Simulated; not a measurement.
# ZnO: a line through a two-coordinate scan

How does the energy of ZnO (P6_3mc, No. 186; 4 atoms in the cell) vary with normal strain along z, at amplitude of mode 7 (346 cm⁻¹) = −0.044 Å?

Method: DFT PBE, scalar-relativistic, plane waves, PAW.

16 further runs of the same task are left out: 1 that didn't finish, 15 set aside as unsound or not needed.

## (1) The starting structure

It takes space group P6_3mc (No. 186, hexagonal). The conventional cell has a = 3.280 Å, b = 3.280 Å, c = 5.294 Å, α = 90.00°, β = 90.00°, γ = 120.00°. Zn (site symmetry 3m) has 4 O at 2.00 to 2.01 Å as nearest neighbours. O (site symmetry 3m) is surrounded by 4 Zn at 2.00 to 2.01 Å.

Structure file:

```cif
data_structure
_symmetry_space_group_name_H-M 'P 1'
_symmetry_Int_Tables_number 1
_cell_length_a 3.2797
_cell_length_b 3.2797
_cell_length_c 5.2938
_cell_angle_alpha 90.000
_cell_angle_beta 90.000
_cell_angle_gamma 120.000
_cell_volume 49.31
loop_
_atom_site_label
_atom_site_type_symbol
_atom_site_fract_x
_atom_site_fract_y
_atom_site_fract_z
_atom_site_occupancy
Zn1 Zn 0.33333 0.66667 0.00148 1
Zn2 Zn 0.66667 0.33333 0.50148 1
O1 O 0.33333 0.66667 0.38062 1
O2 O 0.66667 0.33333 0.88062 1
```

It is the result of an earlier relaxation at this level (volume 12.33 Å³/atom; gap on the mesh: 0.74 eV).

## (2) Plan of the line

The energy is mapped over a normal mode and a strain (zone-centre modes of the cell shown) (x along [1 0 0], y along [1 2 0], z along [0 0 1] of the conventional cell).

First coordinate, amplitude of mode 7 (346 cm⁻¹), largest displacement in the unstrained cell: 7 values from −0.131 Å. Second coordinate, normal strain along z: 7 values from −7.00 %.

Nothing else is relaxed (the pattern is fixed in fractional coordinates). Energies count from the relaxed high-symmetry cell. Points are written as (first, second).

The modes come from a phonon run on the reference cell, made beforehand.

Displacement patterns for an amplitude of 1 (Å):

```csv
atom,x1,y1,z1
Zn1,0.000,0.000,-0.245
Zn2,0.000,0.000,-0.245
O3,0.000,0.000,1.000
O4,0.000,0.000,1.000
```

## (3) The run at (−0.044 Å, −7.00 %)

input.yaml

```yaml
crystal:
  lattice:
    - [3.2797238684, 0.0, 0.0]
    - [-1.6398619342, 2.8403241874, 0.0]
    - [0.0, 0.0, 4.9232150836]
  atoms:
    - { symbol: Zn, position: [0.3333333333, 0.6666666667, 0.0035016513] }
    - { symbol: Zn, position: [0.6666666667, 0.3333333333, 0.5035016513] }
    - { symbol: O, position: [0.3333333333, 0.6666666667, 0.3723634336] }
    - { symbol: O, position: [0.6666666667, 0.3333333333, 0.8723634336] }
basis:
  ecutwfc: 520.0
kpoints:
  mp_grid: { grid: [9, 9, 6] }
hamiltonian:
  xc: pbe
  pseudopotentials: { kind: paw, paw: { folder: soft_1 } }
scf:
  occupations: { method: gaussian, width: 0.05 }
output:
  forces: true
  stress: true
  eigenvalues: true
```

On the command line:

```console
dft run input.yaml --threads 1 --pin off --max-ram 2048MiB --backend cpu --events-out ev --progress --plain --runs-dir out
```

Output:

```text
Warning: RAYON_NUM_THREADS=1 ignored (pool sized by the plan → 1); use --threads N
Engine: dft, aarch64-unknown-linux-gnu
Pseudopotentials: kind: paw
Pseudopotential: Zn, paw, valence charge 12, recommended cutoff 420 eV (normal), <dir>
Pseudopotential: O, paw, valence charge 6, recommended cutoff 420 eV (normal), <dir>
Functional definition: PBE
  parameter kappa = 0.804
  parameter beta = 0.06672455060314922
  exchange = pbe_x(kappa = kappa, mu = beta*pi^2/3)
  correlation = pbe_c(beta = beta)
Crystal: 4 atoms, lattice volume = 45.862 Å³
Basis set: ecut = 520 eV, 1183 PW (Γ), exchange–correlation on 50×50×80 points (8 copies of the dense FFT grid, shifted against one another)
Bands: 22, of which v1, the nominal top of the filled ones, is band 18 counted from 1 (17 counted from 0)
Symmetry: 12 space group operations
Space group: P63mc (ITA 186), of the structure as read, at distance tolerance 3.6e-5 Å
k-points: 48 of 486 (time reversal used)
Non-local potential: Zn, projectors of the file, l = 0: 2, l = 1: 2, l = 2: 3, l = 3: 1
Non-local potential: O, projectors of the file, l = 0: 2, l = 1: 2, l = 2: 1
PAW form: soft (Blöchl's): semilocal exchange-correlation on the pseudo side does not see the compensation charge
PAW one-centre angular grid: Zn, 590 points (default); XC on 64 Gauss nodes
PAW one-centre angular grid: O, 110 points (default); XC on 64 Gauss nodes
Initial density: superposition of atomic densities (chi_scale 0.1, normalization cell, long waves kept (reshape's long-wave potential 0.00 eV rms))
Initial wavefunctions: pseudopotential atomic-orbital guess
Functional: x = pbe(κ = 0.804, μ = 0.2195149727645171), c = pbe(β = 0.06672455060314922)
SCF iter   1: F=—  HF=-7774.264740 eV  |F-HF|=—  |Δ(HF+E_count)|=         —  Δρ=1.12e-1  dr2=3.08e0  ethr=3.10e-3  ⟨swp⟩=6.1  Hψ=5575  notcnv=0
preconditioner: auto → Resta (q_TF=auto, 2.620 Å⁻¹)  ε∞=6.5  [insulator: Δε(μ)=1.406 eV  Ē_g=14.080 eV  σ=0.050 eV  W_gap=1.00  n_scr=22 (ndim 8)  ℏωp=32.9 eV  f_vac=0.000  D(μ)=0.00/eV (n_scr^D=0)  ε∞_Penn≈6.5]
SCF iter   2: F=—  HF=-7773.451017 eV  |F-HF|=—  |Δ(HF+E_count)|=   8.14e-1  Δρ=2.51e-2  dr2=2.54e-1  ethr=3.10e-3  ⟨swp⟩=2.5  Hψ=2453  notcnv=0
SCF iter   3: F=—  HF=-7773.331761 eV  |F-HF|=—  |Δ(HF+E_count)|=   1.19e-1  Δρ=1.99e-2  dr2=1.47e-1  ethr=7.04e-4  ⟨swp⟩=2.0  Hψ=2400  notcnv=0
SCF iter   4: F=—  HF=-7773.321292 eV  |F-HF|=—  |Δ(HF+E_count)|=   1.05e-2  Δρ=7.67e-3  dr2=1.57e-2  ethr=4.08e-4  ⟨swp⟩=2.0  Hψ=2019  notcnv=0
SCF iter   5: F=—  HF=-7773.333824 eV  |F-HF|=—  |Δ(HF+E_count)|=   1.25e-2  Δρ=1.80e-3  dr2=1.19e-3  ethr=4.35e-5  ⟨swp⟩=2.0  Hψ=2400  notcnv=0
SCF iter   6: F=—  HF=-7773.334343 eV  |F-HF|=—  |Δ(HF+E_count)|=   5.19e-4  Δρ=7.88e-4  dr2=2.23e-4  ethr=3.31e-6  ⟨swp⟩=1.5  Hψ=1406  notcnv=0
SCF iter   7: F=—  HF=-7773.334568 eV  |F-HF|=—  |Δ(HF+E_count)|=   2.25e-4  Δρ=1.62e-4  dr2=8.64e-6  ethr=6.20e-7  ⟨swp⟩=2.0  Hψ=1741  notcnv=0
SCF iter   8: F=—  HF=-7773.334607 eV  |F-HF|=—  |Δ(HF+E_count)|=   3.90e-5  Δρ=4.65e-5  dr2=8.03e-7  ethr=2.40e-8  ⟨swp⟩=2.0  Hψ=1848  notcnv=0
SCF iter   9: F=-7773.334607 eV  HF=-7773.334607 eV  |F-HF|=8.31e-9  |Δ(HF+E_count)|=   5.63e-7  Δρ=7.81e-6  dr2=2.39e-8  ethr=2.78e-10  ⟨swp⟩=7.0  Hψ=5880  notcnv=0
SCF 1 converged in 9 iterations: F = -7773.334607 eV  dr2 = 2.39e-8
SCF converged after 9 iterations
Free energy (F): -7773.334607 eV
Harris-Foulkes:  -7773.334607 eV  (|F-HF|=8.31e-9)
Internal energy: -7773.334607 eV  (E = F + TS)
E sigma→0 (E₀):  -7773.334607 eV
Fermi energy:    8.215974 eV
--- Per-component energies (eV) ---
  E_band       = 79.139327
  E_kinetic    = 633.004290
  E_local      = -4405.978270  (includes V_loc(G=0)·N_el)
  E_nonlocal   = 1758.964032
  E_hartree    = 1657.778937
  E_xc         = -299.263336
  E_vxc        = -283.861170  (∫ρ·V_xc dr)
  E_paw        = -4128.281993  (= ΣΔE_a)
  E_vpaw       = -938.555612  (= ΣTr[D̂ρ^β])
  E_aug_tail   = 0.000599  (compensation charges beyond the density's cutoff)
  E_ewald      = -2989.558867
  E_smearing   = -0.000000  (= −TS)
  E_closure    = 0.000000  (closes the sum)
  Σ components = -7773.334607   (vs F -7773.334607, Δ=0.00e0)
--- Forces (eV/Å), atoms counted from 1 ---
  atom   1  Zn     0.00000000    -0.00000000    -1.75565337
  atom   2  Zn     0.00000000     0.00000000    -1.75565337
  atom   3  O     -0.00000000     0.00000000     1.75564782
  atom   4  O      0.00000000    -0.00000000     1.75564782
  max |Σ_I F_I| component: 1.11e-5 eV/Å
--- Stress (GPa, compression-positive) ---
        3.987437       0.000000      -0.000000
        0.000000       3.987437       0.000000
       -0.000000       0.000000      34.252805
  P = ⅓ Tr σ = 14.0759 GPa (140.759 kbar)
--- Band table (eV; the first three rows and the last of 48) ---
  k-point 0: bands = ["-10.7054", "-9.7785", "1.7407", "1.8952", "1.8952", "1.9088", "2.2053", "2.2053", "3.0854", "3.0854", "3.3666", "3.3666", "3.5426", "6.5474", "6.5474", "7.6796", "7.6796", "7.7978", "8.6342", "12.9442", "16.8192", "20.2547"]
  k-point 1: bands = ["-10.6460", "-9.8431", "1.6697", "1.7080", "1.9028", "1.9028", "2.1684", "2.1684", "3.1153", "3.1153", "3.3619", "3.3619", "3.9575", "6.6265", "6.6265", "7.2514", "7.6076", "7.6076", "9.3012", "12.7603", "16.9894", "20.2424"]
  k-point 2: bands = ["-10.4816", "-10.0178", "1.4626", "1.5149", "1.9324", "1.9324", "2.0825", "2.0825", "3.1895", "3.1895", "3.3351", "3.3351", "4.7898", "6.4874", "6.8406", "6.8406", "7.4077", "7.4077", "10.3348", "12.2132", "17.5751", "20.2899"]
  k-point 47: bands = ["-9.7750", "-9.7750", "1.5330", "1.5330", "2.0358", "2.0358", "2.5238", "2.5238", "3.1391", "3.1391", "3.6825", "3.6825", "4.0753", "4.0753", "5.0934", "5.0934", "6.6515", "6.6515", "15.6935", "15.6935", "16.3689", "16.3689"]
```

It took 16 s on 1 thread of Arm Neoverse N1, shared host; peak memory 0.35 GiB.

Energy on the map's scale: 387 meV.

## (4) Point (−0.044 Å, −4.67 %)

Changes to input.yaml since step 3:

```diff
@@ -4,3 +4,3 @@
     - [-1.6398619342, 2.8403241874, 0.0]
-    - [0.0, 0.0, 4.9232150836]
+    - [0.0, 0.0, 5.0465601497]
   atoms:
```

On the command line:

```console
dft run input.yaml --threads 1 --pin off --max-ram 2048MiB --backend cpu --events-out ev --progress --plain --runs-dir out
```

Output:

```text
Warning: RAYON_NUM_THREADS=1 ignored (pool sized by the plan → 1); use --threads N
[... 9 set-up lines as earlier in the session ...]
Crystal: 4 atoms, lattice volume = 47.011 Å³
Basis set: ecut = 520 eV, 1255 PW (Γ), exchange–correlation on 50×50×80 points (8 copies of the dense FFT grid, shifted against one another)
Bands: 22, of which v1, the nominal top of the filled ones, is band 18 counted from 1 (17 counted from 0)
[... 2 set-up lines as earlier in the session ...]
k-points: 48 of 486 (time reversal used)
[... 8 set-up lines as earlier in the session ...]
SCF iter   1: F=—  HF=-7774.470683 eV  |F-HF|=—  |Δ(HF+E_count)|=         —  Δρ=1.11e-1  dr2=3.09e0  ethr=3.10e-3  ⟨swp⟩=6.0  Hψ=5513  notcnv=0
preconditioner: auto → Resta (q_TF=auto, 2.610 Å⁻¹)  ε∞=6.4  [insulator: Δε(μ)=1.325 eV  Ē_g=13.933 eV  σ=0.050 eV  W_gap=1.00  n_scr=22 (ndim 8)  ℏωp=32.5 eV  f_vac=0.000  D(μ)=0.00/eV (n_scr^D=0)  ε∞_Penn≈6.4]
SCF iter   2: F=—  HF=-7773.646054 eV  |F-HF|=—  |Δ(HF+E_count)|=   8.25e-1  Δρ=2.47e-2  dr2=2.40e-1  ethr=3.10e-3  ⟨swp⟩=2.5  Hψ=2451  notcnv=0
SCF iter   3: F=—  HF=-7773.529476 eV  |F-HF|=—  |Δ(HF+E_count)|=   1.17e-1  Δρ=1.88e-2  dr2=1.49e-1  ethr=6.67e-4  ⟨swp⟩=2.0  Hψ=2400  notcnv=0
SCF iter   4: F=—  HF=-7773.521334 eV  |F-HF|=—  |Δ(HF+E_count)|=   8.14e-3  Δρ=7.84e-3  dr2=1.92e-2  ethr=4.13e-4  ⟨swp⟩=2.0  Hψ=2017  notcnv=0
SCF iter   5: F=—  HF=-7773.533068 eV  |F-HF|=—  |Δ(HF+E_count)|=   1.17e-2  Δρ=2.16e-3  dr2=2.30e-3  ethr=5.35e-5  ⟨swp⟩=2.0  Hψ=2398  notcnv=0
SCF iter   6: F=—  HF=-7773.533368 eV  |F-HF|=—  |Δ(HF+E_count)|=   3.00e-4  Δρ=7.73e-4  dr2=2.00e-4  ethr=6.40e-6  ⟨swp⟩=2.3  Hψ=1837  notcnv=0
SCF iter   7: F=—  HF=-7773.533536 eV  |F-HF|=—  |Δ(HF+E_count)|=   1.68e-4  Δρ=2.01e-4  dr2=1.09e-5  ethr=5.55e-7  ⟨swp⟩=2.0  Hψ=1696  notcnv=0
SCF iter   8: F=—  HF=-7773.533581 eV  |F-HF|=—  |Δ(HF+E_count)|=   4.53e-5  Δρ=3.44e-5  dr2=6.20e-7  ethr=3.02e-8  ⟨swp⟩=2.0  Hψ=1820  notcnv=0
SCF iter   9: F=-7773.533582 eV  HF=-7773.533582 eV  |F-HF|=1.64e-8  |Δ(HF+E_count)|=   9.91e-7  Δρ=5.75e-6  dr2=1.80e-8  ethr=2.78e-10  ⟨swp⟩=7.0  Hψ=5870  notcnv=0
SCF 1 converged in 9 iterations: F = -7773.533582 eV  dr2 = 1.80e-8
SCF converged after 9 iterations
Free energy (F): -7773.533582 eV
Harris-Foulkes:  -7773.533582 eV  (|F-HF|=1.64e-8)
Internal energy: -7773.533582 eV  (E = F + TS)
E sigma→0 (E₀):  -7773.533582 eV
Fermi energy:    7.797558 eV
--- Per-component energies (eV) ---
  E_band       = 68.739587
  E_kinetic    = 630.909324
  E_local      = -4434.900399  (includes V_loc(G=0)·N_el)
  E_nonlocal   = 1758.623215
  E_hartree    = 1667.700984
  E_xc         = -298.676459
  E_vxc        = -283.060877  (∫ρ·V_xc dr)
  E_paw        = -4128.011787  (= ΣΔE_a)
  E_vpaw       = -938.236159  (= ΣTr[D̂ρ^β])
  E_aug_tail   = 0.000610  (compensation charges beyond the density's cutoff)
  E_ewald      = -2969.179069
  E_smearing   = -0.000000  (= −TS)
  E_closure    = -0.000000  (closes the sum)
  Σ components = -7773.533582   (vs F -7773.533582, Δ=0.00e0)
--- Forces (eV/Å), atoms counted from 1 ---
  atom   1  Zn    -0.00000000    -0.00000000    -1.13645157
  atom   2  Zn    -0.00000000     0.00000000    -1.13645157
  atom   3  O      0.00000000     0.00000000     1.13643578
  atom   4  O      0.00000000    -0.00000000     1.13643578
  max |Σ_I F_I| component: 3.16e-5 eV/Å
--- Stress (GPa, compression-positive) ---
        1.975832       0.000000       0.000000
        0.000000       1.975832       0.000000
        0.000000       0.000000      21.670887
  P = ⅓ Tr σ = 8.5409 GPa (85.409 kbar)
--- Band table (eV; the first three rows and the last of 48) ---
  k-point 0: bands = ["-10.8573", "-10.0132", "1.5083", "1.6451", "1.6451", "1.6716", "1.9240", "1.9240", "2.7752", "2.7752", "3.0275", "3.0275", "3.2039", "6.2912", "6.2912", "7.3170", "7.3170", "7.3870", "8.2082", "12.5602", "16.0992", "19.9672"]
  k-point 1: bands = ["-10.8034", "-10.0723", "1.4477", "1.4941", "1.6535", "1.6535", "1.8928", "1.8928", "2.8005", "2.8005", "3.0211", "3.0211", "3.5872", "6.3624", "6.3624", "6.8317", "7.2511", "7.2511", "8.8669", "12.3538", "16.2883", "19.9624"]
  k-point 2: bands = ["-10.6542", "-10.2321", "1.2753", "1.3154", "1.6833", "1.6833", "1.8191", "1.8191", "2.8640", "2.8640", "2.9936", "2.9936", "4.3738", "6.0529", "6.5553", "6.5553", "7.0688", "7.0688", "9.8809", "11.7675", "16.8939", "19.5446"]
  k-point 47: bands = ["-9.9681", "-9.9681", "1.3855", "1.3855", "1.7967", "1.7967", "2.2989", "2.2989", "2.8127", "2.8127", "3.3343", "3.3343", "3.7119", "3.7119", "4.7663", "4.7663", "6.2175", "6.2175", "15.2896", "15.2896", "15.7224", "15.7224"]
```

Wall time 15 s (1 thread of Arm Neoverse N1, shared host); peak memory 0.35 GiB.

That is 188 meV from the zero.

## (5) Point (−0.044 Å, −2.33 %)

Changes to input.yaml since step 4:

```diff
@@ -4,3 +4,3 @@
     - [-1.6398619342, 2.8403241874, 0.0]
-    - [0.0, 0.0, 5.0465601497]
+    - [0.0, 0.0, 5.1704345937]
   atoms:
```

On the command line:

```console
dft run input.yaml --threads 1 --pin off --max-ram 2048MiB --backend cpu --events-out ev --progress --plain --runs-dir out
```

Output:

```text
Warning: RAYON_NUM_THREADS=1 ignored (pool sized by the plan → 1); use --threads N
[... 9 set-up lines as earlier in the session ...]
Crystal: 4 atoms, lattice volume = 48.165 Å³
Basis set: ecut = 520 eV, 1291 PW (Γ), exchange–correlation on 50×50×80 points (8 copies of the dense FFT grid, shifted against one another)
Bands: 22, of which v1, the nominal top of the filled ones, is band 18 counted from 1 (17 counted from 0)
[... 2 set-up lines as earlier in the session ...]
k-points: 48 of 486 (time reversal used)
[... 8 set-up lines as earlier in the session ...]
SCF iter   1: F=—  HF=-7774.595900 eV  |F-HF|=—  |Δ(HF+E_count)|=         —  Δρ=1.10e-1  dr2=3.12e0  ethr=3.10e-3  ⟨swp⟩=6.1  Hψ=5460  notcnv=0
preconditioner: auto → Resta (q_TF=auto, 2.599 Å⁻¹)  ε∞=6.4  [insulator: Δε(μ)=1.223 eV  Ē_g=13.788 eV  σ=0.050 eV  W_gap=1.00  n_scr=22 (ndim 8)  ℏωp=32.1 eV  f_vac=0.000  D(μ)=0.00/eV (n_scr^D=0)  ε∞_Penn≈6.4]
SCF iter   2: F=—  HF=-7773.762098 eV  |F-HF|=—  |Δ(HF+E_count)|=   8.34e-1  Δρ=2.43e-2  dr2=2.33e-1  ethr=3.10e-3  ⟨swp⟩=2.7  Hψ=2467  notcnv=0
SCF iter   3: F=—  HF=-7773.646019 eV  |F-HF|=—  |Δ(HF+E_count)|=   1.16e-1  Δρ=1.84e-2  dr2=1.45e-1  ethr=6.47e-4  ⟨swp⟩=2.0  Hψ=2400  notcnv=0
SCF iter   4: F=—  HF=-7773.638927 eV  |F-HF|=—  |Δ(HF+E_count)|=   7.09e-3  Δρ=7.70e-3  dr2=1.94e-2  ethr=4.03e-4  ⟨swp⟩=2.0  Hψ=2018  notcnv=0
SCF iter   5: F=—  HF=-7773.650908 eV  |F-HF|=—  |Δ(HF+E_count)|=   1.20e-2  Δρ=2.10e-3  dr2=2.46e-3  ethr=5.38e-5  ⟨swp⟩=2.0  Hψ=2400  notcnv=0
SCF iter   6: F=—  HF=-7773.651199 eV  |F-HF|=—  |Δ(HF+E_count)|=   2.91e-4  Δρ=8.34e-4  dr2=2.27e-4  ethr=6.84e-6  ⟨swp⟩=2.2  Hψ=1850  notcnv=0
SCF iter   7: F=—  HF=-7773.651410 eV  |F-HF|=—  |Δ(HF+E_count)|=   2.11e-4  Δρ=2.14e-4  dr2=1.16e-5  ethr=6.30e-7  ⟨swp⟩=2.0  Hψ=1724  notcnv=0
SCF iter   8: F=—  HF=-7773.651441 eV  |F-HF|=—  |Δ(HF+E_count)|=   3.10e-5  Δρ=3.40e-5  dr2=6.34e-7  ethr=3.22e-8  ⟨swp⟩=2.0  Hψ=1830  notcnv=0
SCF iter   9: F=-7773.651442 eV  HF=-7773.651442 eV  |F-HF|=2.05e-8  |Δ(HF+E_count)|=   1.04e-6  Δρ=5.63e-6  dr2=1.84e-8  ethr=2.78e-10  ⟨swp⟩=7.1  Hψ=5833  notcnv=0
SCF 1 converged in 9 iterations: F = -7773.651442 eV  dr2 = 1.84e-8
SCF converged after 9 iterations
Free energy (F): -7773.651442 eV
Harris-Foulkes:  -7773.651442 eV  (|F-HF|=2.05e-8)
Internal energy: -7773.651442 eV  (E = F + TS)
E sigma→0 (E₀):  -7773.651442 eV
Fermi energy:    7.394791 eV
--- Per-component energies (eV) ---
  E_band       = 58.661680
  E_kinetic    = 629.012412
  E_local      = -4464.837632  (includes V_loc(G=0)·N_el)
  E_nonlocal   = 1758.327175
  E_hartree    = 1678.197222
  E_xc         = -298.129385
  E_vxc        = -282.312023  (∫ρ·V_xc dr)
  E_paw        = -4127.756936  (= ΣΔE_a)
  E_vpaw       = -937.925777  (= ΣTr[D̂ρ^β])
  E_aug_tail   = 0.000579  (compensation charges beyond the density's cutoff)
  E_ewald      = -2948.464878
  E_smearing   = -0.000000  (= −TS)
  E_closure    = 0.000000  (closes the sum)
  Σ components = -7773.651442   (vs F -7773.651442, Δ=0.00e0)
--- Forces (eV/Å), atoms counted from 1 ---
  atom   1  Zn    -0.00000000    -0.00000000    -0.68269565
  atom   2  Zn     0.00000000     0.00000000    -0.68269565
  atom   3  O      0.00000000     0.00000000     0.68267832
  atom   4  O      0.00000000    -0.00000000     0.68267832
  max |Σ_I F_I| component: 3.47e-5 eV/Å
--- Stress (GPa, compression-positive) ---
        0.234412       0.000000       0.000000
        0.000000       0.234412       0.000000
       -0.000000       0.000000      11.416878
  P = ⅓ Tr σ = 3.9619 GPa (39.619 kbar)
--- Band table (eV; the first three rows and the last of 48) ---
  k-point 0: bands = ["-11.0080", "-10.2416", "1.2767", "1.3973", "1.3973", "1.4447", "1.6472", "1.6472", "2.4709", "2.4709", "2.6957", "2.6957", "2.8796", "6.0465", "6.0465", "6.9730", "6.9730", "6.9928", "7.7967", "12.1890", "15.4169", "19.6925"]
  k-point 1: bands = ["-10.9592", "-10.2955", "1.2256", "1.2861", "1.4060", "1.4060", "1.6209", "1.6209", "2.4923", "2.4923", "2.6884", "2.6884", "3.2354", "6.1104", "6.1104", "6.4282", "6.9130", "6.9130", "8.4501", "11.9598", "15.6262", "19.6942"]
  k-point 2: bands = ["-10.8240", "-10.4409", "1.0885", "1.1140", "1.4352", "1.4352", "1.5576", "1.5576", "2.5466", "2.5466", "2.6613", "2.6613", "3.9802", "5.6370", "6.2838", "6.2838", "6.7473", "6.7473", "9.4471", "11.3376", "16.2524", "18.7801"]
  k-point 47: bands = ["-10.1576", "-10.1576", "1.2340", "1.2340", "1.5556", "1.5556", "2.0727", "2.0727", "2.4943", "2.4943", "2.9938", "2.9938", "3.3680", "3.3680", "4.4602", "4.4602", "5.8145", "5.8145", "14.8969", "14.8969", "15.0953", "15.0953"]
```

Run time: 16 s. Hardware: 1 thread of Arm Neoverse N1, shared host; peak memory 0.35 GiB.

That is 70 meV from the zero.

(Continued in part 2 of 2.)
